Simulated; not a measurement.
# Ti2O3: a series of runs, part 2 of 2

Runs on Ti2O3, each read by itself: gap and moments.

DFT PBE+U, scalar-relativistic, plane waves, PAW. Earlier steps stand in the parts before.

## Step 3: Relax cell and atoms

Contents of input.yaml:

```yaml
crystal:
  lattice:
    - [2.6565313478, 1.5337490887, 4.6280178568]
    - [-2.6565313478, 1.5337490887, 4.6280178568]
    - [0.0, -3.0674981775, 4.6280178568]
  atoms:
    - { symbol: Ti, position: [0.8541671086, 0.8541671086, 0.8541671086], spin: 0.81 }
    - { symbol: Ti, position: [0.6458328914, 0.6458328914, 0.6458328914], spin: 0.81 }
    - { symbol: Ti, position: [0.1458328914, 0.1458328914, 0.1458328914], spin: 0.81 }
    - { symbol: Ti, position: [0.3541671086, 0.3541671086, 0.3541671086], spin: 0.81 }
    - { symbol: O, position: [0.0517296996, 0.4482703004, 0.75] }
    - { symbol: O, position: [0.75, 0.0517296996, 0.4482703004] }
    - { symbol: O, position: [0.4482703004, 0.75, 0.0517296996] }
    - { symbol: O, position: [0.9482703004, 0.5517296996, 0.25] }
    - { symbol: O, position: [0.25, 0.9482703004, 0.5517296996] }
    - { symbol: O, position: [0.5517296996, 0.25, 0.9482703004] }
basis:
  ecutwfc: 420
kpoints:
  mp_grid: { grid: [6, 6, 6] }
hamiltonian:
  xc: pbe
  hubbard: { sites: [{ species: Ti, l: d, u_eff: 4.0 }] }
scf:
  occupations: { method: gaussian, width: 0.02 }
output:
  forces: true
  stress: true
  eigenvalues: true
  populations: true
  write_density: true
  write_potential: true
  elf: true
  volumetric_format: npy
magnetization:
  spin_polarized: true
relax:
  adjacent_minimum: "off"
  f_tol: 0.005
  max_steps: 80
  cell: { stress_tol: 0.05 }
```

Command:

```bash
> dft run input.yaml --threads 2 --pin off --max-ram 5120MiB --backend cpu --events-out ev --progress --plain --runs-dir out
```

The log of the run:

```text
Warning: RAYON_NUM_THREADS=2 ignored (pool sized by the plan → 2); use --threads N
Ti: projections on atomic orbitals take those of the free atom [Ne] 3s2 3p6 3d2 4s2, of charge +0.00 (hamiltonian.pseudopotentials.projection_atoms); the dataset's partial waves leave at most 4.1e-7 of an orbital's norm unspanned inside its sphere
O: projections on atomic orbitals take those of the free atom [He] 2s2 2p4, of charge +0.00 (hamiltonian.pseudopotentials.projection_atoms); the dataset's partial waves leave at most 1.9e-8 of an orbital's norm unspanned inside its sphere
[... 9 set-up lines as earlier in the session ...]
Crystal: 10 atoms, lattice volume = 113.140 Å³
Basis set: ecut = 420 eV, 2223 PW (Γ), exchange–correlation on 80×80×80 points (8 copies of the dense FFT grid, shifted against one another)
Bands: 54, of which v1, the nominal top of the filled ones, is band 42 counted from 1 (41 counted from 0)
[... 1 set-up line as earlier in the session ...]
Space group: R-3c (ITA 167), of the structure as read, at distance tolerance 4.8e-5 Å
Magnetic group: BNS 167.103 (UNI 1333), of the structure as read, at distance tolerance 4.8e-5 Å
k-points: 32 of 216
[... 6 set-up lines as earlier in the session ...]
Starting moments: Σ|m| = 3.24 μB on 4 of 10 sites
[... 2 set-up lines as earlier in the session ...]
iter 1 solved again at ethr=2.97e-3 eV; its pass at ethr=3.10e-3 eV (dr2=2.49e0 eV) is discarded
SCF iter   1: F=—  HF=-13402.579619 eV  |F-HF|=—  |Δ(HF+E_count)|=         —  Δρ=3.03e-2 (↑3.03e-2 ↓2.69e-2)  dr2=2.50e0  dr2_m=2.95e-1  M=4.000 μB ∫|m|=4.477 μB  β_m=1.00  ethr=2.97e-3  ⟨swp⟩=1.0  Hψ=16827  notcnv=0
preconditioner: auto → Kerker (q_TF=auto, 2.596 Å⁻¹)  [metal: Δε(μ)=0.006 eV  Ē_g=9.880 eV  σ=0.020 eV  W_gap=0.17  n_scr=26 (ndim 8)  ℏωp=25.2 eV  f_vac=0.000  D(μ)=10.99/eV (n_scr^D=144)]
spin=Collinear: Kerker preconditioning applied to the charge; magnetization (m = ρ↑ − ρ↓) channel mixes plain (no charge-response kernel on spin).
SCF iter   2: F=—  HF=-13402.892824 eV  |F-HF|=—  |Δ(HF+E_count)|=   3.13e-1  Δρ=1.83e-2 (↑1.83e-2 ↓1.80e-2)  dr2=1.48e0  dr2_m=7.57e-3  M=4.000 μB ∫|m|=4.678 μB  β_m=1.00  ethr=2.97e-3  ⟨swp⟩=2.1  Hψ=4233  notcnv=0
SCF iter   3: F=—  HF=-13403.022212 eV  |F-HF|=—  |Δ(HF+E_count)|=   1.29e-1  Δρ=7.72e-3 (↑7.72e-3 ↓6.92e-3)  dr2=2.31e-1  dr2_m=2.20e-3  M=4.000 μB ∫|m|=4.748 μB  β_m=0.30  ethr=1.76e-3  ⟨swp⟩=2.2  Hψ=5743  notcnv=0  defer=62
SCF iter   4: F=—  HF=-13403.128786 eV  |F-HF|=—  |Δ(HF+E_count)|=   1.07e-1  Δρ=5.25e-3 (↑5.25e-3 ↓3.61e-3)  dr2=6.98e-2  dr2_m=3.88e-3  M=4.000 μB ∫|m|=4.763 μB  β_m=0.30  ethr=2.75e-4  ⟨swp⟩=2.4  Hψ=4691  notcnv=0  defer=102
SCF iter   5: F=—  HF=-13403.220844 eV  |F-HF|=—  |Δ(HF+E_count)|=   9.21e-2  Δρ=4.14e-3 (↑4.14e-3 ↓2.89e-3)  dr2=2.09e-2  dr2_m=5.83e-3  M=4.000 μB ∫|m|=4.792 μB  β_m=1.00  ethr=8.30e-5  ⟨swp⟩=2.3  Hψ=5334  notcnv=0  defer=142
SCF iter   6: F=—  HF=-13403.301351 eV  |F-HF|=—  |Δ(HF+E_count)|=   8.05e-2  Δρ=3.43e-3 (↑3.43e-3 ↓1.35e-3)  dr2=1.24e-2  dr2_m=2.71e-3  M=4.000 μB ∫|m|=4.844 μB  β_m=1.00  ethr=2.49e-5  ⟨swp⟩=2.3  Hψ=5841  notcnv=0  defer=147
SCF iter   7: F=—  HF=-13403.367456 eV  |F-HF|=—  |Δ(HF+E_count)|=   6.61e-2  Δρ=1.88e-3 (↑1.88e-3 ↓1.05e-3)  dr2=1.65e-3  dr2_m=1.50e-3  M=4.000 μB ∫|m|=4.858 μB  β_m=1.00  ethr=1.47e-5  ⟨swp⟩=2.4  Hψ=6887  notcnv=0  defer=181
SCF iter   8: F=—  HF=-13403.434225 eV  |F-HF|=—  |Δ(HF+E_count)|=   6.68e-2  Δρ=2.86e-3 (↑2.86e-3 ↓5.77e-4)  dr2=4.88e-3  dr2_m=1.65e-3  M=4.000 μB ∫|m|=4.874 μB  β_m=1.00  ethr=1.97e-6  ⟨swp⟩=2.0  Hψ=6445  notcnv=0  defer=242
SCF iter   9: F=—  HF=-13403.496043 eV  |F-HF|=—  |Δ(HF+E_count)|=   6.18e-2  Δρ=3.47e-3 (↑3.47e-3 ↓1.15e-3)  dr2=8.89e-3  dr2_m=1.51e-3  M=4.000 μB ∫|m|=4.882 μB  β_m=1.00  ethr=1.97e-6  ⟨swp⟩=2.1  Hψ=6263  notcnv=0  defer=250
SCF iter  10: F=—  HF=-13403.556355 eV  |F-HF|=—  |Δ(HF+E_count)|=   6.03e-2  Δρ=4.68e-3 (↑4.68e-3 ↓2.41e-3)  dr2=2.07e-2  dr2_m=1.40e-3  M=4.000 μB ∫|m|=4.888 μB  β_m=1.00  ethr=1.97e-6  ⟨swp⟩=2.1  Hψ=6474  notcnv=0  defer=250
SCF iter  11: F=—  HF=-13403.607879 eV  |F-HF|=—  |Δ(HF+E_count)|=   5.15e-2  Δρ=6.50e-3 (↑6.50e-3 ↓4.31e-3)  dr2=4.75e-2  dr2_m=1.45e-3  M=4.000 μB ∫|m|=4.895 μB  β_m=1.00  ethr=1.97e-6  ⟨swp⟩=2.1  Hψ=6585  notcnv=0  defer=273
SCF iter  12: F=—  HF=-13403.639074 eV  |F-HF|=—  |Δ(HF+E_count)|=   3.12e-2  Δρ=3.42e-3 (↑3.42e-3 ↓2.22e-3)  dr2=1.41e-2  dr2_m=4.99e-4  M=4.000 μB ∫|m|=4.891 μB  β_m=1.00  ethr=1.97e-6  ⟨swp⟩=2.0  Hψ=6407  notcnv=0  defer=279
SCF iter  13: F=—  HF=-13403.672543 eV  |F-HF|=—  |Δ(HF+E_count)|=   3.35e-2  Δρ=7.19e-3 (↑7.19e-3 ↓5.31e-3)  dr2=6.41e-2  dr2_m=1.24e-3  M=4.000 μB ∫|m|=4.900 μB  β_m=1.00  ethr=1.97e-6  ⟨swp⟩=2.0  Hψ=6352  notcnv=0  defer=279
SCF iter  14: F=—  HF=-13403.683490 eV  |F-HF|=—  |Δ(HF+E_count)|=   1.09e-2  Δρ=2.11e-3 (↑2.11e-3 ↓1.53e-3)  dr2=5.64e-3  dr2_m=2.51e-4  M=4.000 μB ∫|m|=4.891 μB  β_m=1.00  ethr=1.97e-6  ⟨swp⟩=2.2  Hψ=6436  notcnv=0  defer=283
SCF iter  15: F=—  HF=-13403.696714 eV  |F-HF|=—  |Δ(HF+E_count)|=   1.32e-2  Δρ=2.31e-3 (↑2.31e-3 ↓1.58e-3)  dr2=6.17e-3  dr2_m=1.87e-4  M=4.000 μB ∫|m|=4.891 μB  β_m=1.00  ethr=1.97e-6  ⟨swp⟩=1.5  Hψ=4191  notcnv=0  defer=283
SCF iter  16: F=—  HF=-13403.705531 eV  |F-HF|=—  |Δ(HF+E_count)|=   8.82e-3  Δρ=1.85e-3 (↑1.85e-3 ↓1.26e-3)  dr2=3.78e-3  dr2_m=1.27e-4  M=4.000 μB ∫|m|=4.891 μB  β_m=0.30  ethr=1.97e-6  ⟨swp⟩=1.6  Hψ=4086  notcnv=0  defer=282
Mixer restart at iter 16: flushing history
spin-set hold released at iteration 16 (site moments' squared step at or under half its running peak, from the soft ceiling on): the magnetisation degrees of freedom join the quasi-Newton model from the next iteration; the mixer history was flushed
SCF iter  17: F=—  HF=-13403.711614 eV  |F-HF|=—  |Δ(HF+E_count)|=   6.08e-3  Δρ=1.61e-3 (↑1.61e-3 ↓9.32e-4)  dr2=2.35e-3  dr2_m=1.59e-4  M=4.000 μB ∫|m|=4.890 μB  β_m=0.55  ethr=1.97e-6  ⟨swp⟩=2.0  Hψ=4215  notcnv=0  defer=286
SCF iter  18: F=—  HF=-13403.724390 eV  |F-HF|=—  |Δ(HF+E_count)|=   1.28e-2  Δρ=8.73e-4 (↑8.73e-4 ↓2.48e-4)  dr2=5.70e-4  dr2_m=1.52e-4  M=4.000 μB ∫|m|=4.894 μB  β_m=0.75  ethr=1.97e-6  ⟨swp⟩=2.0  Hψ=6050  notcnv=0  defer=302
Mixer restart at iter 18: flushing history
SCF iter  19: F=—  HF=-13414.425267 eV  |F-HF|=—  |Δ(HF+E_count)|=         —  Δρ=7.30e-2 (↑7.30e-2 ↓1.22e-3)  dr2=1.85e0  dr2_m=1.41e0  M=4.000 μB ∫|m|=4.643 μB  β_m=1.00  ethr=6.79e-7  ⟨swp⟩=3.0  Hψ=8075  notcnv=0  defer=285
Mixer restart at iter 19: flushing history
SCF iter  20: F=—  HF=-13405.578294 eV  |F-HF|=—  |Δ(HF+E_count)|=    8.85e0  Δρ=1.03e-2 (↑1.03e-2 ↓4.85e-3)  dr2=1.49e-1  dr2_m=2.38e-2  M=4.000 μB ∫|m|=4.361 μB  β_m=0.75  ethr=5.95e-5  ⟨swp⟩=3.8  Hψ=8592  notcnv=0  defer=326
SCF iter  21: F=—  HF=-13405.584095 eV  |F-HF|=—  |Δ(HF+E_count)|=   5.80e-3  Δρ=4.09e-3 (↑4.09e-3 ↓3.27e-3)  dr2=4.35e-2  dr2_m=4.35e-3  M=4.000 μB ∫|m|=4.282 μB  β_m=0.87  ethr=5.95e-5  ⟨swp⟩=2.7  Hψ=6654  notcnv=0  defer=281
SCF iter  22: F=—  HF=-13405.586166 eV  |F-HF|=—  |Δ(HF+E_count)|=   2.07e-3  Δρ=1.96e-3 (↑1.96e-3 ↓1.22e-3)  dr2=1.14e-2  dr2_m=2.12e-4  M=4.000 μB ∫|m|=4.206 μB  β_m=0.80  ethr=5.18e-5  ⟨swp⟩=2.3  Hψ=5896  notcnv=0  defer=281
SCF iter  23: F=—  HF=-13405.584902 eV  |F-HF|=—  |Δ(HF+E_count)|=   1.26e-3  Δρ=6.50e-4 (↑6.50e-4 ↓6.26e-4)  dr2=2.10e-3  dr2_m=5.53e-5  M=4.000 μB ∫|m|=4.195 μB  β_m=0.90  ethr=1.36e-5  ⟨swp⟩=2.0  Hψ=5211  notcnv=0  defer=276
SCF iter  24: F=—  HF=-13405.585486 eV  |F-HF|=—  |Δ(HF+E_count)|=   5.84e-4  Δρ=1.94e-4 (↑1.94e-4 ↓1.91e-4)  dr2=2.23e-4  dr2_m=3.95e-6  M=4.000 μB ∫|m|=4.191 μB  β_m=0.95  ethr=2.50e-6  ⟨swp⟩=2.0  Hψ=4555  notcnv=0  defer=276
SCF iter  25: F=—  HF=-13405.585608 eV  |F-HF|=—  |Δ(HF+E_count)|=   1.21e-4  Δρ=6.71e-5 (↑6.71e-5 ↓6.58e-5)  dr2=2.73e-5  dr2_m=1.12e-6  M=4.000 μB ∫|m|=4.192 μB  β_m=0.97  ethr=2.66e-7  ⟨swp⟩=2.7  Hψ=5999  notcnv=0  defer=276
SCF iter  26: F=—  HF=-13405.585622 eV  |F-HF|=—  |Δ(HF+E_count)|=   1.43e-5  Δρ=1.42e-5 (↑1.34e-5 ↓1.42e-5)  dr2=1.24e-6  dr2_m=1.61e-8  M=4.000 μB ∫|m|=4.193 μB  β_m=0.99  ethr=3.25e-8  ⟨swp⟩=2.0  Hψ=4954  notcnv=0  defer=276
SCF iter  27: F=—  HF=-13405.585622 eV  |F-HF|=—  |Δ(HF+E_count)|=         —  Δρ=5.09e-6 (↑4.39e-6 ↓5.09e-6)  dr2=1.05e-7  dr2_m=8.42e-10  M=4.000 μB ∫|m|=4.193 μB  β_m=1.00  ethr=1.47e-9  ⟨swp⟩=2.0  Hψ=4799  notcnv=0  defer=276
Mixer restart at iter 27: flushing history
SCF iter  28: F=—  HF=-13402.676657 eV  |F-HF|=—  |Δ(HF+E_count)|=         —  Δρ=4.57e-2 (↑4.57e-2 ↓2.29e-6)  dr2=9.26e-1  dr2_m=5.42e-1  M=4.000 μB ∫|m|=4.588 μB  ethr=5.95e-5  ⟨swp⟩=2.5  Hψ=5157  notcnv=0  defer=276
Mixer restart at iter 28: flushing history
SCF iter  29: F=—  HF=-13405.585622 eV  |F-HF|=—  |Δ(HF+E_count)|=         —  Δρ=5.51e-6 (↑4.69e-6 ↓5.51e-6)  dr2=1.19e-7  dr2_m=8.70e-10  M=4.000 μB ∫|m|=4.193 μB  β_m=0.99  ethr=1.25e-10  ⟨swp⟩=3.7  Hψ=9402  notcnv=0  defer=273
SCF iter  30: F=—  HF=-13405.585622 eV  |F-HF|=—  |Δ(HF+E_count)|=   5.10e-8  Δρ=4.17e-6 (↑4.17e-6 ↓3.45e-6)  dr2=5.90e-8  dr2_m=2.49e-10  M=4.000 μB ∫|m|=4.193 μB  β_m=0.94  ethr=1.25e-10  ⟨swp⟩=2.1  Hψ=5656  notcnv=0  defer=273
SCF iter  31: F=-13405.585622 eV  HF=-13405.585622 eV  |F-HF|=9.97e-9  |Δ(HF+E_count)|=   2.93e-9  Δρ=2.40e-6 (↑2.28e-6 ↓2.40e-6)  dr2=2.31e-8  dr2_m=3.48e-11  M=4.000 μB ∫|m|=4.193 μB  ethr=7.02e-11  ⟨swp⟩=14.4  Hψ=24732  notcnv=0
SCF 1 converged in 31 iterations: F = -13405.585622 eV  dr2 = 2.31e-8
relax step   1: F+E_penalty+E_count = -13405.58562229 eV  Δ(F+E_penalty+E_count) = +0.000e0 eV  max|allowed force component| = 2.927e-3 eV/Å  Δτ_max = 0.0000 Å  P = +0.042 GPa  Ω = 113.140 Å³  (31 SCF iters, dr2 threshold 1.00e-7 eV, accepted)
[... 14 lines left out ...]
relax step   2: F+E_penalty+E_count = -13405.58559474 eV  Δ(F+E_penalty+E_count) = +2.755e-5 eV  max|allowed force component| = 6.176e-4 eV/Å  Δτ_max = 0.0005 Å  P = +0.012 GPa  Ω = 113.151 Å³  energy of the carried Pulay correction = -4.099e-5 eV  (5 SCF iters, dr2 threshold 9.95e-9 eV, accepted)
[... 9 lines left out ...]
relax step   3: F+E_penalty+E_count = -13405.58561372 eV  Δ(F+E_penalty+E_count) = -1.898e-5 eV  max|allowed force component| = 6.263e-4 eV/Å  Δτ_max = 0.0000 Å  P = +0.013 GPa  Ω = 113.151 Å³  stress off target by 1.75e-2 GPa  SCF on the basis re-selected at this cell (its energy is not comparable with the rows above)  (4 SCF iters)
basis re-selected at this cell: Δ(F+E_penalty+E_count) = -1.898e-5 eV, ΔP = +0.001 GPa vs the last step (what re-selecting the basis moved, of the pressure what is left beyond the Pulay correction that the steps carried, after the strain that the cell walked since its last selection, with what the two solves' SCF thresholds leave and, on support functions, any second-order correction that the steps lacked; it is no measure of the basis error at this ecutwfc). This SCF's stress stands 1.75e-2 GPa from its target on what of the cell is left free (relax.cell.stress_tol is 5.00e-2 GPa) and its largest allowed force component is 6.26e-4 eV/Å (relax.f_tol is 5.00e-3 eV/Å): within both
WARN: an SCF from antiferromagnetic starting moments (0.93, -0.93, -0.93, 0.93, 0.00, 0.00, 0.00, 0.00, 0.00, 0.00 Bohr magnetons, atom by atom) was not made, by what the run has read of turns of its moments that order reads lower: the deck asks for what bars it, or types moments that do (magnetization.spin_polarized, in the input reference, names some of the keys), or the run goes by scf.lower_state_search: light, the default, which as a rule tries one only behind a close that has lost an order of both signs, or on which an open d or half-filled 4f shell of a PAW file has lost a moment that was set nearer to Hund's than to what is left; or, under a Hubbard U, one that names an f shell that the input leaves bare beside given moments, or a larger moment for a shell of low spin that is given one. standard, with a start from the atoms, tries one behind each close (in a relaxation, ahead of its steps or at their end). To set out from that order, type those moments (crystal.atoms[].spin; where shells were raised to Hund's moment, beside crystal.symmetry.detect: false) under scf.lower_state_search: light. The bands of the close that named these starting moments, or of the one ahead of a search that led to it (under cold or Methfessel-Paxton smearing those of the Gaussian ahead of it) read a cost of -231.83 meV for the turn to them, carried on from a small turn (-231.83 by the pairs of d shells alone)
SCF converged after 4 iterations
Magnetization: 4.0000 μB (44.0000 up, 40.0000 down)
Absolute magnetization: 4.1859 μB (∫|ρ↑−ρ↓|, with the PAW one-centre terms)
Spin contamination: 0.0137 ħ² per cell (⟨S²⟩ above its minimum at these occupations)
Per-site moments (μB) at R_I (Å): [(0.734316202064732, 0.8469490806359644), (0.7343162020647318, 0.8469490806359644), (0.7343162020647321, 0.8469490806359644), (0.7343162020647319, 0.8469490806359644), (-0.007774051380062373, 0.8469490806359644), (-0.007774051380062419, 0.8469490806359646), (-0.007774051380062376, 0.8469490806359644), (-0.007774051380062318, 0.8469490806359644), (-0.007774051380062533, 0.8469490806359647), (-0.007774051380062428, 0.8469490806359644)]
Free energy (F): -13405.585614 eV
Harris-Foulkes:  -13405.585614 eV  (|F-HF|=7.64e-11)
Internal energy: -13405.585614 eV  (E = F + TS)
E sigma→0 (E₀):  -13405.585614 eV
Fermi energy:    12.160436 eV
--- Per-component energies (eV) ---
  E_band       = -713.552936
  E_kinetic    = 2136.212142
  E_local      = -5380.362743  (includes V_loc(G=0)·N_el)
  E_nonlocal   = 315.488825
  E_hartree    = 2080.436650
  E_xc         = -834.646967
  E_vxc        = -1055.188286  (∫ρ·V_xc dr)
  E_hubbard    = 8.494295  (on-site DFT+U / exact-exchange correction)
  E_vhub       = -0.845147  (the Hubbard potential's part of the band-sum identity)
  E_paw        = -5135.261041  (= ΣΔE_a)
  E_vpaw       = -889.746630  (= ΣTr[D̂ρ^β])
  E_aug_tail   = 0.015388  (compensation charges beyond the density's cutoff)
  E_ewald      = -6595.962162
  E_smearing   = -0.000000  (= −TS)
  E_closure    = -0.000000  (closes the sum)
  Σ components = -13405.585614   (vs F -13405.585614, Δ=0.00e0)
--- Forces (eV/Å), atoms counted from 1 ---
  atom   1  Ti    -0.00000000     0.00000000    -0.00013609
  atom   2  Ti    -0.00000000    -0.00000000     0.00013609
  atom   3  Ti     0.00000000    -0.00000000     0.00013609
  atom   4  Ti     0.00000000     0.00000000    -0.00013609
  atom   5  O     -0.00062630     0.00000000    -0.00000000
  atom   6  O      0.00031315    -0.00054239    -0.00000000
  atom   7  O      0.00031315     0.00054239     0.00000000
  atom   8  O      0.00062630     0.00000000    -0.00000000
  atom   9  O     -0.00031315     0.00054239     0.00000000
  atom  10  O     -0.00031315    -0.00054239    -0.00000000
  max |Σ_I F_I| component: 9.11e-18 eV/Å
--- Stress (GPa, compression-positive) ---
        0.010626       0.000000      -0.000000
       -0.000000       0.010626      -0.000000
        0.000000      -0.000000       0.017549
  P = ⅓ Tr σ = 0.0129 GPa (0.129 kbar)
--- Band table (eV; the first three rows and the last of 64) ---
  k-point 0 ↑: bands = ["-47.0429", "-47.0133", "-47.0118", "-46.9855", "-23.4927", "-23.4927", "-23.4429", "-23.4429", "-23.3442", "-23.3442", "-23.3063", "-23.3063", "-23.1513", "-23.0578", "-22.8667", "-22.8631", "-8.0847", "-6.8375", "-6.8375", "-6.7244", "-6.6869", "-6.6869", "4.1747", "5.4153", "5.7252", "5.7252", "5.8047", "5.8047", "6.0631", "6.6670", "6.6670", "7.0593", "7.0593", "7.0718", "7.9062", "8.0327", "8.0327", "8.4354", "8.6186", "8.6186", "9.4703", "10.0875", "11.1120", "11.4201", "12.9010", "12.9010", "13.7363", "13.7363", "13.8211", "13.8211", "13.8435", "13.8435", "14.8815", "14.9442"]
[... 3 lines left out ...]
Occupation matrices written to <dir>
--- Relaxed structure (2 steps of the walk, 2 accepted, 1 SCFs on fresh bases) ---
  F+E_penalty+E_count = -13405.58561372 eV   max|allowed force component| = 6.263e-4 eV/Å   (the final SCF, on the basis selected at the relaxed cell)
  cell:  # Å, volume = 113.1506 Å³
    - [2.657083131925481, 1.5340676614597286, 4.6265346222019685]
    - [-2.657083131925481, 1.5340676614597286, 4.6265346222019685]
    - [-6.107398953056064e-35, -3.068135322969441, 4.626534622185394]
  atoms:
    - { symbol: Ti, position: [0.8542036834812807, 0.8542036834812807, 0.854203683481281] }
    - { symbol: Ti, position: [0.6457963165187193, 0.6457963165187193, 0.6457963165187194] }
    - { symbol: Ti, position: [0.14579631651871927, 0.14579631651871927, 0.14579631651871924] }
    - { symbol: Ti, position: [0.35420368348128084, 0.35420368348128084, 0.3542036834812808] }
    - { symbol: O, position: [0.05168282207422592, 0.4483171779257742, 0.75] }
    - { symbol: O, position: [0.75, 0.051682822074225976, 0.44831717792577414] }
    - { symbol: O, position: [0.4483171779257742, 0.7500000000000001, 0.05168282207422592] }
    - { symbol: O, position: [0.9483171779257742, 0.5516828220742259, 0.2500000000000001] }
    - { symbol: O, position: [0.2500000000000001, 0.9483171779257742, 0.5516828220742258] }
    - { symbol: O, position: [0.5516828220742259, 0.2500000000000001, 0.9483171779257744] }
--- Löwdin populations: 10 sites ---
  site symbol       q [e]    m [muB]
     0     Ti     10.6353     1.0074
     1     Ti     10.6353     1.0074
     2     Ti     10.6353     1.0074
     3     Ti     10.6353     1.0074
     4      O      6.8493    -0.0102
     5      O      6.8493    -0.0102
     6      O      6.8493    -0.0102
     7      O      6.8493    -0.0102
     8      O      6.8493    -0.0102
     9      O      6.8493    -0.0102
  spilling = 0.004319 (of n_electrons = 84.000000)
```

Caution: the run may have ended on a state that is not the lowest.

Run time: 1.8 min. Hardware: 2 threads of Intel Xeon Platinum 8175M at 2.50GHz (Skylake/Cascade Lake), shared host; peak memory 0.86 GiB.

The maps below are laid out on this run's own conventional cell (a, b, c = 5.314, 5.314, 13.880 Å).

Density in a lattice plane of the grid's cell (edges 5.31 and 13.88 Å, at 0.000 of the third edge), which holds Ti and O.

Ten even steps from '0' (0.03 e/Å³) to '9' (10.01 e/Å³):
```
0000002200
3000004400
9400000004
1001000000
0027200000
1001000000
9400000004
3000004400
0000002200
0000000000
0002200000
3004400000
9400000004
1000000100
0000002720
1000000100
9400000004
3004400000
0002200000
0000000000
```
Columns run along the first of these edges and rows up along the second, over one cell in 10 and 20 even steps from the bottom left corner. Atoms in the plane (fractional): Ti at (1.00, 0.85), Ti at (0.00, 0.65), Ti at (0.00, 0.15), Ti at (1.00, 0.35), O at (0.30, 0.75), O at (0.70, 0.25).

ELF in the same plane.

Ten even steps from ' ' (0.02) to '@' (0.84):
```
--        ##@@@@##..
@@--    ..%%%%%%##--
  ##  ..  ::##**..##
@@::##@@%%..      ::
..--@@--@@**        
@@::##@@%%..      ::
  ##  ..  ::##**..##
@@--    ..%%%%%%##--
--        ##@@@@##..
      --::  ::--    
--..##@@@@##        
@@--##%%%%%%..    --
  ##..**##::  ..  ##
@@::      ..%%@@##::
..        **@@--@@--
@@::      ..%%@@##::
  ##..**##::  ..  ##
@@--##%%%%%%..    --
--..##@@@@##        
      --::  ::--    
```
Columns run along the first of these edges and rows up along the second, over one cell in 10 and 20 even steps from the bottom left corner. Atoms in the plane (fractional): Ti at (1.00, 0.85), Ti at (0.00, 0.65), Ti at (0.00, 0.15), Ti at (1.00, 0.35), O at (0.30, 0.75), O at (0.70, 0.25).

Both are smooth fields of the valence electrons: close to the nuclei they are not physical.

Spin density (up less down) in a lattice plane of the grid's cell (edges 5.31 and 13.88 Å, at 0.000 of the third edge), which holds Ti and O.

Ten even steps from ' ' (-0.02 e/Å³) to '@' (1.07 e/Å³):
```
                    
@@..              ..
%%::              ::
##..              ..
                    
##..              ..
%%::              ::
@@..              ..
                    
                    
                    
@@..              ..
%%::              ::
##..              ..
                    
##..              ..
%%::              ::
@@..              ..
                    
                    
```
Columns run along the first of these edges and rows up along the second, over one cell in 10 and 20 even steps from the bottom left corner. Atoms in the plane (fractional): Ti at (1.00, 0.85), Ti at (0.00, 0.65), Ti at (0.00, 0.15), Ti at (1.00, 0.35), O at (0.30, 0.75), O at (0.70, 0.25).

Outside the cores ELF peaks at 0.84 on the O–Ti line, 0.7 Å from O; 0.84 in the shell around O, 0.6 Å from O.

## Step 4: The runs at a glance

What follows sums up all 2 parts.

| step | level | volume (Å³/atom) | pressure (GPa) | gap on the mesh (eV) | largest spin moment (μB) | time |
| --- | --- | --- | --- | --- | --- | --- |
| 2 | PBE+U, scalar-relativistic | 11.314 | 0.0 | 1.48 | 0.73 | 3.1 min |
| 3 | PBE+U, scalar-relativistic | 11.315 | 0.0 | 1.48 | 0.73 | 1.8 min |

A relaxation can end in another state than it starts from.

Each row holds for the state that its run reached, which need not be the ground state, so the rows aren't joined into a trend here.
